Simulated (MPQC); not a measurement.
# [H2]+ (SMILES [H][H+]) at 6 levels

Wanted: a comparison of 6 runs (UHF/3-21G, UHF/def2-SVP, UB3LYP/6-31G*, ROSVWN2/pc-0-aug, UPBE0/def2-SVP, USVWN5/cc-pVDZ) of [H2]+. 

The calculation is run with MPQC 2.3.1.

**Experimental background.**

Rovibrational levels of free $\mathrm{H_2^+}$ near dissociation

Q: What was measured, and how?
A: Level positions of the gas-phase cation were measured by pulsed-field-ionization zero-kinetic-energy photoelectron spectroscopy of $\mathrm{H_2}$ in a supersonic beam [1, 2]. Three-photon excitation through intermediate states stretched the molecule stepwise and selected its para or ortho form [2].

Q: How are some of the levels near threshold spaced?
A: In the ground state $X^+\,{}^2\Sigma_g^+$, labelled $(v,N)$, para $(18,2)$ lies $4.349 \pm 0.027\ \mathrm{cm^{-1}}$ above $(17,6)$ [1]. Ortho $(18,1)$ and $(16,9)$ lie $14.56 \pm 0.04$ and $6.39 \pm 0.06\ \mathrm{cm^{-1}}$ below $(18,3)$ [1]. Uncertainties are one standard deviation [1].

Q: Were quasi-bound levels seen?
A: Yes. $(18,4)$ lies $20.41 \pm 0.04\ \mathrm{cm^{-1}}$ above $(17,6)$, and $(17,7)$ lies $17.11 \pm 0.06\ \mathrm{cm^{-1}}$ above $(18,3)$ [1].

Q: How strongly are the bound levels held?
A: Relative to $\mathrm{H^+ + H}(1s)$, the rotationless levels $v=15$, 16, 17 and 18 are bound by $848.74 \pm 0.03$, $431.880 \pm 0.027$, $155.59 \pm 0.03$ and $24.03 \pm 0.11\ \mathrm{cm^{-1}}$ [2]. Much deeper, $(2,1)$ is bound by $17072.15 \pm 0.05\ \mathrm{cm^{-1}}$ [2]. The excited state $A^+\,{}^2\Sigma_u^+$ is only just bound, by $3.42 \pm 0.03\ \mathrm{cm^{-1}}$ in $(0,0)$ and $2.49 \pm 0.04\ \mathrm{cm^{-1}}$ in $(0,1)$ [2].

Q: What should a calculation be compared with?
A: The intervals are the cleaner test, because the near-threshold binding energies rest on a calculated binding energy for the reference level. The rotationless spacings from $v=15$ to 18 are $416.86$, $276.29$ and $131.56\ \mathrm{cm^{-1}}$, from differences of the values in [2]. They call for computed rovibrational levels, not a well depth or harmonic frequency, and at this precision adiabatic and nonadiabatic corrections matter.

Sources

[1] "Observation and calculation of the quasi-bound rovibrational levels of the electronic ground state of H$_2^+$" (2017, arXiv:1701.03603)
[2] "Structure and dynamics of H$_2^+$ near the dissociation threshold: a combined experimental and computational investigation" (2016, arXiv:1606.05322)

This is context; the session makes no direct comparison.

## 1. The structure to begin with

[H2]+: 2 atoms, total charge +1, spin state doublet. As SMILES, `[H][H+]`. The shape is that of a GFN2-xTB optimisation.

## 2. Energy and gradient at UHF/3-21G (run 1)

The input, mol.in:

```
molecule<Molecule>: (
  symmetry = c1
  unit = angstrom
  { atoms geometry } = {
    H  [ 0.000000     0.000000     0.000000 ]
    H  [ 0.000000     0.000000     1.026910 ]
  }
)
basis<GaussianBasisSet>: (
  name = "3-21G"
  molecule = $:molecule
  basisdir = "."
  puream = yes
)
mpqc: (
  checkpoint = no
  savestate = no
  restart = no
  do_energy = yes
  do_gradient = yes
  optimize = no
  mole<UHF>: (
    molecule = $:molecule
    basis = $:basis
    total_charge = 1
    multiplicity = 2
    memory = 1000000000
    print_evals = yes
    print_npa = yes
    maxiter = 120
    value_accuracy = 1e-08
    guess_wavefunction<UHF>: (
      molecule = $:molecule
      total_charge = 1
      multiplicity = 2
      memory = 1000000000
      value_accuracy = 1e-3
      basis<GaussianBasisSet>: (
        name = "MINI (Huzinaga)"
        molecule = $:molecule
      )
    )
  )
)
```

The basis set 3-21G is read from a file made from the Basis Set Exchange's data (not shown).

On the command line:

```bash
$ mpqc mol.in > mol.out
```

Standard output:

```text
MPQC: Massively Parallel Quantum Chemistry
[...]
      USCF::init: total charge = 1
[...]
      iter     1 energy =   -0.5487804514 delta = 3.12375e-01
[...]
  <S^2>      = 0.750000
  total scf energy =   -0.5830290587
[...]
Value of the MolecularEnergy:   -0.5830290587
  Gradient of the MolecularEnergy:
      1    0.0000000000
      2    0.0000000000
      3    0.0047190384
      4    0.0000000000
      5    0.0000000000
      6   -0.0047190384
  Function Parameters:
    value_accuracy    = 2.267893e-09 (1.000000e-08) (computed)
    gradient_accuracy = 2.267893e-07 (1.000000e-06) (computed)
    hessian_accuracy  = 0.000000e+00 (1.000000e-04)
[...]
      symmetry = c1
[...]
      nbasis = 4
[...]
    nalpha = 1
    nbeta = 0
[...]
```

Wall time 0.08 s (1 thread of Arm Neoverse V1, shared host).

## 3. Energy and gradient at UHF/def2-SVP (run 2)

The input, input.in:

```
% emacs should use -*- KeyVal -*- mode
molecule<Molecule>: (
  symmetry = c1
  unit = bohr
  { atoms geometry } = {
    H  [ 0.00000000     0.00000000     0.00000000 ]
    H  [ 0.00000000     0.00000000     1.94057865 ]
  }
)
basis<GaussianBasisSet>: (
  name = "def2-SVP"
  molecule = $:molecule
  basisdir = "."
  puream = yes
)
mpqc: (
  checkpoint = no
  savestate = no
  restart = no
  do_energy = yes
  do_gradient = yes
  optimize = no
  mole<UHF>: (
    molecule = $:molecule
    basis = $:basis
    total_charge = 1
    multiplicity = 2
    memory = 1000000000
    print_evals = yes
    print_npa = yes
    maxiter = 120
    value_accuracy = 1e-08
    guess_wavefunction<UHF>: (
      molecule = $:molecule
      total_charge = 1
      multiplicity = 2
      memory = 1000000000
      value_accuracy = 1e-3
      basis<GaussianBasisSet>: (
        name = "STO-3G"
        molecule = $:molecule
      )
    )
  )
)
```

The basis set def2-SVP is read from a file made from the Basis Set Exchange's data (not shown).

On the command line:

```bash
$ mpqc input.in > input.out
```

Standard output:

```text
MPQC: Massively Parallel Quantum Chemistry
[...]
      USCF::init: total charge = 1
[...]
      iter     1 energy =   -0.5823910550 delta = 3.37662e-01
[...]
  <S^2>      = 0.750000
  total scf energy =   -0.5999406720
[...]
Value of the MolecularEnergy:   -0.5999406720
  Gradient of the MolecularEnergy:
      1    0.0000000000
      2   -0.0000000000
      3    0.0040583962
      4    0.0000000000
      5    0.0000000000
      6   -0.0040583962
  Function Parameters:
    value_accuracy    = 5.464827e-09 (1.000000e-08) (computed)
    gradient_accuracy = 5.464827e-07 (1.000000e-06) (computed)
    hessian_accuracy  = 0.000000e+00 (1.000000e-04)
[...]
      symmetry = c1
[...]
      nbasis = 10
[...]
    nalpha = 1
    nbeta = 0
[...]
```

Run time: 0.08 s. Hardware: 1 thread of Arm Neoverse V1, shared host.

## 4. Energy and forces at UB3LYP/6-31G(d) (spherical functions) (run 3)

The input, run.in:

```
molecule<Molecule>: (
  symmetry = c1
  unit = angstrom
  { atoms geometry } = {
    H  [ 0.000000 0.000000 0.000000 ]
    H  [ 0.000000 0.000000 1.026910 ]
  }
)
basis<GaussianBasisSet>: (
  name = "6-31G*"
  molecule = $:molecule
  basisdir = "."
  puream = yes
)
mpqc: (
  checkpoint = no
  savestate = no
  restart = no
  do_energy = yes
  do_gradient = yes
  optimize = no
  mole<UKS>: (
    molecule = $:molecule
    basis = $:basis
    total_charge = 1
    multiplicity = 2
    memory = 1000000000
    print_evals = yes
    print_npa = yes
    maxiter = 120
    value_accuracy = 1e-08
    functional<StdDenFunctional>: ( name = "B3LYP" )
    integrator<RadialAngularIntegrator>: ( grid = xfine )
    guess_wavefunction<UHF>: (
      molecule = $:molecule
      total_charge = 1
      multiplicity = 2
      memory = 1000000000
      value_accuracy = 1e-3
      basis<GaussianBasisSet>: (
        name = "MINI (Huzinaga)"
        molecule = $:molecule
      )
    )
  )
)
```

The basis set 6-31G* is read from a file made from the Basis Set Exchange's data (not shown).

On the command line:

```bash
$ mpqc run.in > run.out
```

Standard output:

```text
MPQC: Massively Parallel Quantum Chemistry
[...]
      USCF::init: total charge = 1
[...]
      iter     1 energy =   -0.5487804514 delta = 3.12375e-01
[...]
  Integrated electron density error = 0.000010089119
  iter     1 energy =   -0.5560810016 delta = 9.99329e-02
  Integrated electron density error = 0.000012325998
  iter     2 energy =   -0.5948928750 delta = 5.67398e-02
[...]
  Integrated electron density error = -0.000000000067
  iter     9 energy =   -0.5971416387 delta = 4.43671e-07
  Integrated electron density error = -0.000000000065
  iter    10 energy =   -0.5971416387 delta = 7.72237e-08
  Integrated electron density error = -0.000000000065
  iter    11 energy =   -0.5971416387 delta = 1.34369e-08
[...]
  <S^2>      = 0.750000
  total scf energy =   -0.5971416387
[...]
  Integrated electron density error = -0.000000000608
  Total Gradient:
[...]
Value of the MolecularEnergy:   -0.5971416387
  Gradient of the MolecularEnergy:
      1   -0.0000000000
      2   -0.0000000000
      3    0.0133185204
      4    0.0000000000
      5    0.0000000000
      6   -0.0133185204
  Unrestricted Kohn-Sham (UKS) Parameters:
    Function Parameters:
      value_accuracy    = 2.338125e-09 (1.000000e-08) (computed)
      gradient_accuracy = 2.338125e-07 (1.000000e-06) (computed)
      hessian_accuracy  = 0.000000e+00 (1.000000e-04)
[...]
        symmetry = c1
[...]
        nbasis = 4
[...]
      nalpha = 1
      nbeta = 0
[...]
```

It took 0.42 s on 1 thread of Arm Neoverse V1, shared host.

Runs 4 to 5 aren't shown in full; the table further down has their settings and results.

## 5. Energy and forces at USVWN5/cc-pVDZ (run 6)

The input, input.in:

```
% H2
molecule<Molecule>: (
    symmetry = c1
    unit = bohr
    { atoms geometry } = {
        H  [ 0.00000000   0.00000000   0.00000000 ]
        H  [ 0.00000000   0.00000000   1.94057865 ]
    }
)
basis<GaussianBasisSet>: (
    name = "cc-pVDZ"
    molecule = $:molecule
    basisdir = "."
    puream = yes
)
mpqc: (
    checkpoint = no
    savestate = no
    restart = no
    do_energy = yes
    do_gradient = yes
    optimize = no
    mole<UKS>: (
        molecule = $:molecule
        basis = $:basis
        total_charge = 1
        multiplicity = 2
        memory = 1000000000
        print_evals = yes
        print_npa = yes
        maxiter = 120
        value_accuracy = 1e-08
        functional<StdDenFunctional>: ( name = "SVWN5" )
        integrator<RadialAngularIntegrator>: ( grid = xfine )
        guess_wavefunction<UHF>: (
            molecule = $:molecule
            total_charge = 1
            multiplicity = 2
            memory = 1000000000
            value_accuracy = 1e-3
            basis<GaussianBasisSet>: (
                name = "STO-3G"
                molecule = $:molecule
            )
        )
    )
)
```

The basis set cc-pVDZ is read from a file made from the Basis Set Exchange's data (not shown).

On the command line:

```bash
$ mpqc input.in > input.out
```

Standard output:

```text
MPQC: Massively Parallel Quantum Chemistry
[...]
      USCF::init: total charge = 1
[...]
      iter     1 energy =   -0.5823910550 delta = 3.37662e-01
[...]
  Integrated electron density error = 0.000015645668
  iter     1 energy =   -0.5720854980 delta = 1.57091e-01
  Integrated electron density error = 0.000019192737
  iter     2 energy =   -0.5805794545 delta = 1.54477e-02
[...]
  Integrated electron density error = 0.000000000025
  iter     9 energy =   -0.5808189182 delta = 8.56091e-07
  Integrated electron density error = 0.000000000024
  iter    10 energy =   -0.5808189182 delta = 2.00783e-07
  Integrated electron density error = 0.000000000024
  iter    11 energy =   -0.5808189131 delta = 4.63973e-08
[...]
  <S^2>      = 0.750000
  total scf energy =   -0.5808189131
[...]
  Integrated electron density error = 0.000000000223
  Total Gradient:
[...]
Value of the MolecularEnergy:   -0.5808189131
  Gradient of the MolecularEnergy:
      1   -0.0000000000
      2   -0.0000000000
      3    0.0228206224
      4    0.0000000000
      5    0.0000000000
      6   -0.0228206224
  Unrestricted Kohn-Sham (UKS) Parameters:
    Function Parameters:
      value_accuracy    = 9.977420e-09 (1.000000e-08) (computed)
      gradient_accuracy = 9.977420e-07 (1.000000e-06) (computed)
      hessian_accuracy  = 0.000000e+00 (1.000000e-04)
[...]
        symmetry = c1
[...]
        nbasis = 10
[...]
      nalpha = 1
      nbeta = 0
[...]
```

Wall time 0.46 s (1 thread of Arm Neoverse V1, shared host).

## 6. All runs side by side

| run | level | starting guess | integration grid | task | energy (Eh) | ⟨S²⟩ | largest force (eV/Å) | wall time |
| --- | --- | --- | --- | --- | --- | --- | --- | --- |
| 1 | UHF/3-21G | MINI (Huzinaga) | – | gradient | -0.583029 | 0.750 | 0.243 | 0.08 s |
| 2 | UHF/def2-SVP | STO-3G | – | gradient | -0.599941 | 0.750 | 0.209 | 0.08 s |
| 3 | UB3LYP/6-31G* (spherical functions) | MINI (Huzinaga) | xfine | gradient | -0.597142 | 0.750 | 0.685 | 0.42 s |
| 4 | ROSVWN2/pc-0-aug (Cartesian functions) | MINI (Huzinaga) | fine | energy | -0.568739 | – | – | 0.22 s |
| 5 | UPBE0/def2-SVP | STO-2G | xfine | gradient | -0.606347 | 0.750 | 0.769 | 1 s |
| 6 | USVWN5/cc-pVDZ | STO-3G | xfine | gradient | -0.580819 | 0.750 | 1.173 | 0.46 s |

## 7. Results

| quantity | value |
| --- | --- |
| run 6: total energy | -0.58082 Eh |
| run 6: ⟨S²⟩ | 0.750 |
| run 6: largest force on an atom | 1.173 eV/Å |

**Reading.** Totals of different functionals can't be ranked against each other. All runs together took 2.3 s, the longest 1 s.
